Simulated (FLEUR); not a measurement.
Runs of FLEUR MaX-R8.1 (later development tree) on CoMo. It takes space group P-6m2 (No. 187, hexagonal). The conventional cell has a = 2.695 Å, b = 2.695 Å, c = 4.184 Å, α = 90.00°, β = 90.00°, γ = 120.00°. Around Mo (site symmetry -6m2) lie 6 Co at 2.61 Å and 6 Mo at 2.69 Å. Co (site symmetry -6m2) is surrounded by 6 Mo at 2.61 Å and 6 Co at 2.69 Å. The cell comes from a database or a generator and needn't be the stable form of this composition.

| level | max iterations | mixer history | density convergence | moment (μB) |
| --- | --- | --- | --- | --- |
| PBEsol | 60 | 15 | 1e-05 me/bohr^3 | 0.52 |
| TPSS | 80 | 30 | 0.0001 me/bohr^3 | (a) |
| r2SCAN | 80 | 30 | 0.0001 me/bohr^3 | 0.87 |
| SCAN | 80 | 30 | 0.0001 me/bohr^3 | 0.84 |

Alike in all rows: task band structure; potentials or basis all-electron, FLAPW; spin collinear, ferromagnetic start; cell as given; k mesh 11 × 11 × 7; smearing fermi-dirac 0.05 eV; kmax 4.71 1/bohr.

Question: Fill in the values left out.

Answer: (a) 0.60.

Caveats: the meta-GGA is that of a development version, with a GGA for the radial functions and cores and without core tails (some runs).

Wall-clock times with 2 atoms in the input: TPSS band structure, 4.8 min; PBEsol band structure, 5 min; r2SCAN band structure, 5.3 min; SCAN band structure, 6.3 min. They ran on one thread of Arm Neoverse V2. Launch command: `inpgen -f crystal.txt -profile fastHighL; fleur_MPI; fleur_MPI (bands)`. Each time covers all that its run computed. The hosts were shared with other jobs.
